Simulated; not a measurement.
# Ti: biaxial against axial strain, part 2 of 2

The task, for Ti: strain the cell in the xy plane and along z independently.

DFT r2SCAN, scalar-relativistic, plane waves, PAW. Earlier steps stand in the parts before.

## 17. p = 0.000, q = -0.015

input.yaml reads:

```yaml
crystal:
  lattice:
    - [2.9499978604, 0.0, 0.0]
    - [-1.4749989302, 2.5547730882, 0.0]
    - [0.0, 0.0, 4.61571]
  atoms:
    - { symbol: Ti, position: [0.3333333333, 0.6666666667, 0.25] }
    - { symbol: Ti, position: [0.6666666667, 0.3333333333, 0.75] }
basis:
  ecutwfc: 500
kpoints:
  mp_grid: { grid: [18, 18, 10] }
hamiltonian:
  xc: r2scan
scf:
  occupations: { method: gaussian, width: 0.15 }
output:
  forces: true
  stress: true
  eigenvalues: true
```

Command:

```
$ dft run input.yaml --threads 1 --pin off --max-ram 2560MiB --backend cpu --events-out ev --progress --plain --runs-dir out
```

What it wrote, shortened:

```text
Warning: RAYON_NUM_THREADS=1 ignored (pool sized by the plan → 1); use --threads N
[...]
Pseudopotentials: kind: paw
Pseudopotential: Ti, paw, valence charge 12, recommended cutoff 500 eV (meta_gga), Ti.paw
Functional definition: r2SCAN
[...]
Crystal: 2 atoms, lattice volume = 34.787 Å³
Basis set: ecut = 500 eV, 881 PW (Γ), exchange–correlation on 96×96×144 points (64 copies of the dense FFT grid, shifted against one another)
[...]
  atom   2  Ti     0.00000000     0.00000000     0.00000000
[...]
--- Stress (GPa, compression-positive) ---
       -0.963115       0.000000       0.000000
        0.000000      -0.963115       0.000000
        0.000000       0.000000       0.183922
  P = ⅓ Tr σ = -0.5808 GPa (-5.808 kbar)
--- Band table (eV; the first three rows and the last of 222) ---
  k-point 0: bands = ["-45.8733", "-45.7248", "-21.4279", "-20.7669", "-20.7669", "-20.6790", "-20.6584", "-20.6584", "6.7519", "10.5382", "14.0786", "14.2369", "14.2369", "14.4381", "14.7876", "14.7876"]
[...]
```

Wall time 26 s (1 thread of Intel Xeon at 2.50GHz (Skylake/Cascade Lake), shared host); peak memory 0.51 GiB.

## 18. At p = 0.000, q = 0.015

input.yaml: that of step 17 with these lines changed.

```diff
@@ -4,3 +4,3 @@
     - [-1.4749989302, 2.5547730882, 0.0]
-    - [0.0, 0.0, 4.61571]
+    - [0.0, 0.0, 4.75629]
   atoms:
```

Command:

```
$ dft run input.yaml --threads 1 --pin off --max-ram 2560MiB --backend cpu --events-out ev --progress --plain --runs-dir out
```

What it wrote, shortened:

```text
[...]
SCF converged after 6 iterations
Free energy (F): -5008.730661 eV
[...]
E sigma→0 (E₀):  -5008.720498 eV
Entropy (-TS):   -0.020326 eV (-10.163 meV/atom)
Fermi energy:    12.917438 eV
[...]
--- Forces (eV/Å), atoms counted from 1 ---
  atom   1  Ti     0.00000000    -0.00000000    -0.00000000
  atom   2  Ti     0.00000000     0.00000000     0.00000000
[...]
--- Stress (GPa, compression-positive) ---
       -3.043655       0.000000       0.000000
        0.000000      -3.043655      -0.000000
        0.000000      -0.000000      -5.395254
  P = ⅓ Tr σ = -3.8275 GPa (-38.275 kbar)
--- Band table (eV; the first three rows and the last of 222) ---
  k-point 0: bands = ["-46.3922", "-46.2745", "-21.8871", "-21.2879", "-21.2879", "-21.2468", "-21.2030", "-21.2030", "6.3499", "10.1260", "13.2357", "13.7516", "13.7870", "13.7870", "14.2605", "14.2605"]
[...]
```

Wall time 24 s (1 thread of Intel Xeon at 2.50GHz (Skylake/Cascade Lake), shared host); peak memory 0.52 GiB.

## 19. p = 0.015, q = -0.030

input.yaml: that of step 18 with these lines changed.

```diff
@@ -2,5 +2,5 @@
   lattice:
-    - [2.9499978604, 0.0, 0.0]
-    - [-1.4749989302, 2.5547730882, 0.0]
-    - [0.0, 0.0, 4.75629]
+    - [2.9942478283, 0.0, 0.0]
+    - [-1.4971239141, 2.5930946845, 0.0]
+    - [0.0, 0.0, 4.54542]
   atoms:
```

Command:

```
$ dft run input.yaml --threads 1 --pin off --max-ram 2560MiB --backend cpu --events-out ev --progress --plain --runs-dir out
```

What it wrote, shortened:

```text
[...]
SCF converged after 6 iterations
Free energy (F): -5008.730834 eV
[...]
E sigma→0 (E₀):  -5008.720932 eV
Entropy (-TS):   -0.019805 eV (-9.902 meV/atom)
Fermi energy:    13.182733 eV
[...]
--- Forces (eV/Å), atoms counted from 1 ---
  atom   1  Ti    -0.00000000    -0.00000000     0.00000000
  atom   2  Ti     0.00000000     0.00000000     0.00000000
[...]
--- Stress (GPa, compression-positive) ---
       -3.744204      -0.000000       0.000000
       -0.000000      -3.744204       0.000000
        0.000000       0.000000       0.951824
  P = ⅓ Tr σ = -2.1789 GPa (-21.789 kbar)
--- Band table (eV; the first three rows and the last of 222) ---
  k-point 0: bands = ["-46.1369", "-45.9814", "-21.6966", "-21.0611", "-21.0611", "-20.9420", "-20.9403", "-20.9403", "6.5624", "10.3588", "13.9605", "13.9605", "14.1273", "14.3877", "14.5552", "14.5552"]
[...]
```

It took 24 s on 1 thread of Intel Xeon at 2.50GHz (Skylake/Cascade Lake), shared host; peak memory 0.51 GiB.

## 20. At p = 0.015, q = 0.000

input.yaml: that of step 19 with these lines changed.

```diff
@@ -4,3 +4,3 @@
     - [-1.4971239141, 2.5930946845, 0.0]
-    - [0.0, 0.0, 4.54542]
+    - [0.0, 0.0, 4.686]
   atoms:
```

Command:

```
$ dft run input.yaml --threads 1 --pin off --max-ram 2560MiB --backend cpu --events-out ev --progress --plain --runs-dir out
```

What it wrote, shortened:

```text
Warning: RAYON_NUM_THREADS=1 ignored (pool sized by the plan → 1); use --threads N
[...]
Pseudopotentials: kind: paw
Pseudopotential: Ti, paw, valence charge 12, recommended cutoff 500 eV (meta_gga), Ti.paw
Functional definition: r2SCAN
[...]
Crystal: 2 atoms, lattice volume = 36.384 Å³
Basis set: ecut = 500 eV, 953 PW (Γ), exchange–correlation on 96×96×144 points (64 copies of the dense FFT grid, shifted against one another)
[...]
  atom   2  Ti    -0.00000000    -0.00000000     0.00000000
[...]
--- Stress (GPa, compression-positive) ---
       -5.724535      -0.000000       0.000000
       -0.000000      -5.724535       0.000000
        0.000000       0.000000      -4.623784
  P = ⅓ Tr σ = -5.3576 GPa (-53.576 kbar)
--- Band table (eV; the first three rows and the last of 222) ---
  k-point 0: bands = ["-46.6566", "-46.5330", "-22.1569", "-21.5820", "-21.5820", "-21.5094", "-21.4873", "-21.4873", "6.1599", "9.9578", "13.2588", "13.5150", "13.5150", "13.6959", "14.0284", "14.0284"]
[...]
```

Wall time 28 s (1 thread of Intel Xeon at 2.50GHz (Skylake/Cascade Lake), shared host); peak memory 0.52 GiB.

## 21. p = 0.015, q = 0.030

input.yaml: that of step 20 with these lines changed.

```diff
@@ -4,3 +4,3 @@
     - [-1.4971239141, 2.5930946845, 0.0]
-    - [0.0, 0.0, 4.686]
+    - [0.0, 0.0, 4.82658]
   atoms:
```

Command:

```
$ dft run input.yaml --threads 1 --pin off --max-ram 2560MiB --backend cpu --events-out ev --progress --plain --runs-dir out
```

What it wrote, shortened:

```text
[...]
SCF converged after 6 iterations
Free energy (F): -5008.669481 eV
[...]
E sigma→0 (E₀):  -5008.658778 eV
Entropy (-TS):   -0.021406 eV (-10.703 meV/atom)
Fermi energy:    12.247834 eV
[...]
--- Forces (eV/Å), atoms counted from 1 ---
  atom   1  Ti     0.00000000    -0.00000000     0.00000000
  atom   2  Ti    -0.00000000     0.00000000     0.00000000
[...]
--- Stress (GPa, compression-positive) ---
       -7.358127      -0.000000       0.000000
       -0.000000      -7.358127       0.000000
        0.000000       0.000000      -9.499258
  P = ⅓ Tr σ = -8.0718 GPa (-80.718 kbar)
--- Band table (eV; the first three rows and the last of 222) ---
  k-point 0: bands = ["-47.1521", "-47.0542", "-22.5998", "-22.0783", "-22.0783", "-22.0467", "-22.0042", "-22.0042", "5.7870", "9.5582", "12.4709", "13.0465", "13.0852", "13.0852", "13.5274", "13.5274"]
[...]
```

Run time: 22 s. Hardware: 1 thread of Intel Xeon at 2.50GHz (Skylake/Cascade Lake), shared host; peak memory 0.52 GiB.

## 22. At p = 0.030, q = -0.015

input.yaml: that of step 21 with these lines changed.

```diff
@@ -2,5 +2,5 @@
   lattice:
-    - [2.9942478283, 0.0, 0.0]
-    - [-1.4971239141, 2.5930946845, 0.0]
-    - [0.0, 0.0, 4.82658]
+    - [3.0384977962, 0.0, 0.0]
+    - [-1.5192488981, 2.6314162809, 0.0]
+    - [0.0, 0.0, 4.61571]
   atoms:
```

Command:

```
$ dft run input.yaml --threads 1 --pin off --max-ram 2560MiB --backend cpu --events-out ev --progress --plain --runs-dir out
```

What it wrote, shortened:

```text
[...]
SCF converged after 6 iterations
Free energy (F): -5008.685841 eV
[...]
E sigma→0 (E₀):  -5008.675487 eV
Entropy (-TS):   -0.020708 eV (-10.354 meV/atom)
Fermi energy:    12.498054 eV
[...]
--- Forces (eV/Å), atoms counted from 1 ---
  atom   1  Ti     0.00000000     0.00000000    -0.00000000
  atom   2  Ti     0.00000000    -0.00000000     0.00000000
[...]
--- Stress (GPa, compression-positive) ---
       -8.128550      -0.000000       0.000000
        0.000000      -8.128550      -0.000000
        0.000000      -0.000000      -3.823368
  P = ⅓ Tr σ = -6.6935 GPa (-66.935 kbar)
--- Band table (eV; the first three rows and the last of 222) ---
  k-point 0: bands = ["-46.9063", "-46.7769", "-22.4112", "-21.8581", "-21.8581", "-21.7580", "-21.7527", "-21.7527", "5.9839", "9.7969", "13.2546", "13.2546", "13.3066", "13.6454", "13.8083", "13.8083"]
[...]
```

Run time: 28 s. Hardware: 1 thread of Intel Xeon at 2.50GHz (Skylake/Cascade Lake), shared host; peak memory 0.52 GiB.

## 23. At p = 0.030, q = 0.015

input.yaml: that of step 22 with these lines changed.

```diff
@@ -4,3 +4,3 @@
     - [-1.5192488981, 2.6314162809, 0.0]
-    - [0.0, 0.0, 4.61571]
+    - [0.0, 0.0, 4.75629]
   atoms:
@@ -20 +20,5 @@
   eigenvalues: true
+  write_density: true
+  write_potential: true
+  elf: true
+  volumetric_format: npy
```

Command:

```
$ dft run input.yaml --threads 1 --pin off --max-ram 2560MiB --backend cpu --events-out ev --progress --plain --runs-dir out
```

What it wrote:

```text
Warning: RAYON_NUM_THREADS=1 ignored (pool sized by the plan → 1); use --threads N
Engine: dft, x86_64-unknown-linux-gnu
Pseudopotentials: kind: paw
Pseudopotential: Ti, paw, valence charge 12, recommended cutoff 500 eV (meta_gga), Ti.paw
Functional definition: r2SCAN
  parameter k0 = 0.174
  parameter k1 = 0.065
  parameter a1 = 4.9479
  exchange = r2scan_x(k0 = k0, k1 = k1, a1 = a1)
  correlation = r2scan_c
Crystal: 2 atoms, lattice volume = 38.029 Å³
Basis set: ecut = 500 eV, 965 PW (Γ), exchange–correlation on 96×96×144 points (64 copies of the dense FFT grid, shifted against one another)
Bands: 16, of which v1, the nominal top of the filled ones, is band 12 counted from 1 (11 counted from 0)
Symmetry: 24 space group operations
Space group: P63/mmc (ITA 194), of the structure as read, at distance tolerance 3.4e-5 Å
k-points: 222 of 3240
Non-local potential: Ti, projectors of the file, l = 0: 3, l = 1: 2, l = 2: 3, l = 3: 1
PAW form: soft (Blöchl's): semilocal exchange-correlation on the pseudo side does not see the compensation charge
PAW frozen core: Ti, regenerated for the run's functional (the file was generated under x = pbe(κ = 0.804, μ = 0.2195149727645171), c = pbe(β = 0.06672455060314922))
PAW one-centre angular grid: Ti, 590 points (default); XC on 160 Gauss nodes
Initial density: superposition of atomic densities (neutral atoms: chi_scale 0, normalization atom), corrected by the library's trained network
Initial wavefunctions: pseudopotential atomic-orbital guess
Functional: x = r2scan, c = r2scan; τ floored in thin density (d = 2e-4 eV/Å³)
SCF iter   1: F=—  HF=-5008.624888 eV  |F-HF|=—  |Δ(HF+E_count)|=         —  Δρ=1.78e-2  dr2=1.14e-1  dr2_τ=1.26e-2  ethr=1.77e-3  ⟨swp⟩=3.2  Hψ=13865  notcnv=0
preconditioner: auto → none  [metal: Δε(μ)=0.008 eV  Ē_g=2.941 eV  σ=0.150 eV  W_gap=0.03  n_scr=8 (ndim 8)  ℏωp=17.0 eV  f_vac=0.000  D(μ)=1.85/eV (n_scr^D=22)  sad-step TF]
SCF iter   2: F=—  HF=-5008.641058 eV  |F-HF|=—  |Δ(HF+E_count)|=   1.62e-2  Δρ=5.57e-3  dr2=1.13e-2  dr2_τ=1.05e-3  ethr=4.74e-4  ⟨swp⟩=3.0  Hψ=8469  notcnv=0  defer=2
SCF iter   3: F=—  HF=-5008.640995 eV  |F-HF|=—  |Δ(HF+E_count)|=   6.29e-5  Δρ=1.60e-3  dr2=4.43e-4  dr2_τ=1.12e-4  ethr=4.69e-5  ⟨swp⟩=2.4  Hψ=5124  notcnv=0  defer=2
SCF iter   4: F=—  HF=-5008.641663 eV  |F-HF|=—  |Δ(HF+E_count)|=   6.68e-4  Δρ=3.61e-4  dr2=2.07e-5  dr2_τ=3.04e-6  ethr=1.85e-6  ⟨swp⟩=2.0  Hψ=5779  notcnv=0  defer=2
SCF iter   5: F=—  HF=-5008.641695 eV  |F-HF|=—  |Δ(HF+E_count)|=   3.19e-5  Δρ=3.69e-5  dr2=3.84e-7  dr2_τ=3.26e-8  ethr=8.62e-8  ⟨swp⟩=2.4  Hψ=6178  notcnv=0  defer=2
SCF iter   6: F=-5008.641695 eV  HF=-5008.641695 eV  |F-HF|=3.54e-10  |Δ(HF+E_count)|=   2.28e-8  Δρ=6.74e-6  dr2=8.95e-9  dr2_τ=8.46e-10  ethr=4.17e-10  ⟨swp⟩=8.0  Hψ=21981  notcnv=0
SCF 1 converged in 6 iterations: F = -5008.641695 eV  dr2 = 8.95e-9
SCF converged after 6 iterations
Free energy (F): -5008.641695 eV
Harris-Foulkes:  -5008.641695 eV  (|F-HF|=3.54e-10)
Internal energy: -5008.619995 eV  (E = F + TS)
E sigma→0 (E₀):  -5008.630845 eV
Entropy (-TS):   -0.021699 eV (-10.850 meV/atom)
Fermi energy:    12.042394 eV
--- Per-component energies (eV) ---
  E_band       = -376.939178
  E_kinetic    = 539.945694
  E_local      = -1717.419546  (includes V_loc(G=0)·N_el)
  E_nonlocal   = 14.216957
  E_hartree    = 695.033182
  E_xc         = -184.111365
  E_vxc        = -263.059924  (∫ρ·V_xc dr)
  E_paw        = -2112.606988  (= ΣΔE_a)
  E_vpaw       = -358.814358  (= ΣTr[D̂ρ^β])
  E_aug_tail   = 0.000192  (compensation charges beyond the density's cutoff)
  E_vtau       = 18.121307  (kinetic-family band-sum trace: ∫τ·v_τ [+ j·A + Jᵃ·Aᵃ] dr)
  E_ewald      = -2243.171206
  E_core_change = -0.506914  (= ΣΔE_core)
  E_smearing   = -0.021699  (= −TS)
  E_closure    = 0.000000  (closes the sum)
  Σ components = -5008.641695   (vs F -5008.641695, Δ=0.00e0)
--- Forces (eV/Å), atoms counted from 1 ---
  atom   1  Ti    -0.00000000    -0.00000000     0.00000000
  atom   2  Ti     0.00000000     0.00000000     0.00000000
  max |Σ_I F_I| component: 3.70e-17 eV/Å
--- Stress (GPa, compression-positive) ---
       -9.692898       0.000000       0.000000
        0.000000      -9.692898       0.000000
        0.000000       0.000000      -8.639482
  P = ⅓ Tr σ = -9.3418 GPa (-93.418 kbar)
--- Band table (eV; the first three rows and the last of 222) ---
  k-point 0: bands = ["-47.4037", "-47.3009", "-22.8557", "-22.3557", "-22.3557", "-22.2959", "-22.2729", "-22.2729", "5.6105", "9.4078", "12.4944", "12.8280", "12.8280", "12.9904", "13.3068", "13.3068"]
  k-point 1: bands = ["-47.4012", "-47.3034", "-22.8424", "-22.3537", "-22.3537", "-22.3100", "-22.2750", "-22.2750", "5.6937", "9.3441", "12.3712", "12.7864", "12.7864", "12.9436", "13.2612", "13.2612"]
  k-point 2: bands = ["-47.3939", "-47.3108", "-22.8039", "-22.3511", "-22.3478", "-22.3478", "-22.2809", "-22.2809", "5.9395", "9.1227", "12.1256", "12.7117", "12.7117", "12.8097", "13.1431", "13.1431"]
  k-point 221: bands = ["-47.2974", "-47.2974", "-22.7078", "-22.7078", "-22.5500", "-22.5500", "-22.3669", "-22.3669", "10.8127", "10.8127", "11.0597", "11.0597", "11.6633", "11.6633", "13.7273", "13.7273"]
```

It took 37 s on 1 thread of Intel Xeon at 2.50GHz (Skylake/Cascade Lake), shared host; peak memory 0.52 GiB.

Density in a lattice plane of the grid's cell (edges 3.04 and 4.76 Å, at 0.333 of the third edge), which holds Ti.

Values in e/Å³, 12 rows by 8 columns:
```
0.18 0.17 0.17 0.20 0.44 1.05 0.85 0.31
0.25 0.17 0.18 0.38 2.74 6.80 5.77 1.45
0.33 0.17 0.19 0.63 5.21 9.87 9.08 2.95
0.25 0.17 0.18 0.38 2.74 6.80 5.77 1.45
0.18 0.17 0.17 0.20 0.44 1.05 0.85 0.31
0.16 0.16 0.16 0.17 0.19 0.23 0.22 0.18
0.18 0.19 0.19 0.18 0.18 0.19 0.19 0.18
0.25 0.39 0.37 0.24 0.20 0.20 0.20 0.20
0.33 0.66 0.62 0.30 0.21 0.21 0.21 0.22
0.25 0.39 0.37 0.24 0.20 0.20 0.20 0.20
0.18 0.19 0.19 0.18 0.18 0.19 0.19 0.18
0.16 0.16 0.16 0.17 0.19 0.23 0.22 0.18
```
Columns run along the first of these edges and rows up along the second, over one cell in 8 and 12 even steps from the bottom left corner. Atoms in the plane (fractional): Ti at (0.67, 0.75).

ELF in the same plane.

Ten even steps from '0' (0.01) to '9' (0.76):
```
3566642112232112
2466521135776421
1245311478778752
1234212686325874
1133213784002785
1234212686325874
1245311478778752
2466521135776421
3566642112232112
4555544322222234
3322334456666654
2111112468898753
1111112368999742
1223211358999631
1233321258999631
1223211358999631
1111112368999742
2111112468898753
3322334456666654
4555544322222234
```
Columns run along the first of these edges and rows up along the second, over one cell in 16 and 20 even steps from the bottom left corner. Atoms in the plane (fractional): Ti at (0.67, 0.75).

Both are smooth fields of the valence electrons: close to the nuclei they are not physical.

The highest ELF values outside the cores: 0.78 between the atoms, 2.1 Å from Ti.

## 24. At p = -0.015, q = -0.015

input.yaml: that of step 23 with these lines changed.

```diff
@@ -2,5 +2,5 @@
   lattice:
-    - [3.0384977962, 0.0, 0.0]
-    - [-1.5192488981, 2.6314162809, 0.0]
-    - [0.0, 0.0, 4.75629]
+    - [2.9057478925, 0.0, 0.0]
+    - [-1.4528739462, 2.5164514919, 0.0]
+    - [0.0, 0.0, 4.61571]
   atoms:
@@ -20,5 +20 @@
   eigenvalues: true
-  write_density: true
-  write_potential: true
-  elf: true
-  volumetric_format: npy
```

Command:

```
$ dft run input.yaml --threads 1 --pin off --max-ram 2560MiB --backend cpu --events-out ev --progress --plain --runs-dir out
```

What it wrote, shortened:

```text
[...]
SCF converged after 6 iterations
Free energy (F): -5008.740832 eV
[...]
E sigma→0 (E₀):  -5008.731344 eV
Entropy (-TS):   -0.018974 eV (-9.487 meV/atom)
Fermi energy:    13.875634 eV
[...]
--- Forces (eV/Å), atoms counted from 1 ---
  atom   1  Ti    -0.00000000    -0.00000000    -0.00000000
  atom   2  Ti     0.00000000     0.00000000     0.00000000
[...]
--- Stress (GPa, compression-positive) ---
        3.350708       0.000000       0.000000
        0.000000       3.350708       0.000000
        0.000000       0.000000       2.597997
  P = ⅓ Tr σ = 3.0998 GPa (30.998 kbar)
--- Band table (eV; the first three rows and the last of 222) ---
  k-point 0: bands = ["-45.3272", "-45.1682", "-20.9082", "-20.1846", "-20.1846", "-20.1064", "-20.0748", "-20.0748", "7.1695", "10.9384", "14.4963", "14.7581", "14.7581", "14.8499", "15.3055", "15.3055"]
[...]
```

Wall time 26 s (1 thread of Intel Xeon at 2.50GHz (Skylake/Cascade Lake), shared host); peak memory 0.51 GiB.

## 25. All points together

Energy above the undisturbed cell in meV/atom; points alike by symmetry are filled in, and a dash was not computed:

| p \ q | -0.030 | -0.015 | 0.000 | 0.015 | 0.030 |
| --- | --- | --- | --- | --- | --- |
| -0.030 | 30.8 | 19.8 | 14.1 | 13.4 | 17.5 |
| -0.015 | 8.4 | 1.6 | -0.1 | – | 10.8 |
| 0.000 | 0.8 | -2.1 | 0.0 | 6.7 | 17.8 |
| 0.015 | 6.6 | – | 13.1 | – | 37.3 |
| 0.030 | 24.7 | 29.1 | 38.0 | 51.2 | 68.3 |

Pressure in GPa:

```csv
p \ q,-0.030,-0.015,0.000,0.015,0.030
-0.030,9.4,7.2,5.2,3.2,1.4
-0.015,5.1,3.1,1.2,–,-2.1
0.000,1.2,-0.6,-2.3,-3.8,-5.3
0.015,-2.2,–,-5.4,–,-8.1
0.030,-5.2,-6.7,-8.1,-9.3,-10.5
```

## 26. Outcome

The summary covers parts 1 to 2.

| quantity | value |
| --- | --- |
| highest point | 68.3 meV/atom at (p, q) = (0.030, 0.030) |
| lowest point away from the origin | -2.1 meV/atom at (0.000, -0.015) |

What this shows: Of the points run, the lowest is (0.000, -0.015), 2.1 meV/atom below the undisturbed cell, which was taken as given and not relaxed at this level. At |p| = |q| = 0.030, points where p and q have the same sign cost 49.6 meV/atom on average, those of opposite sign 21.1: stretching in the plane is cheaper with a contraction along z.
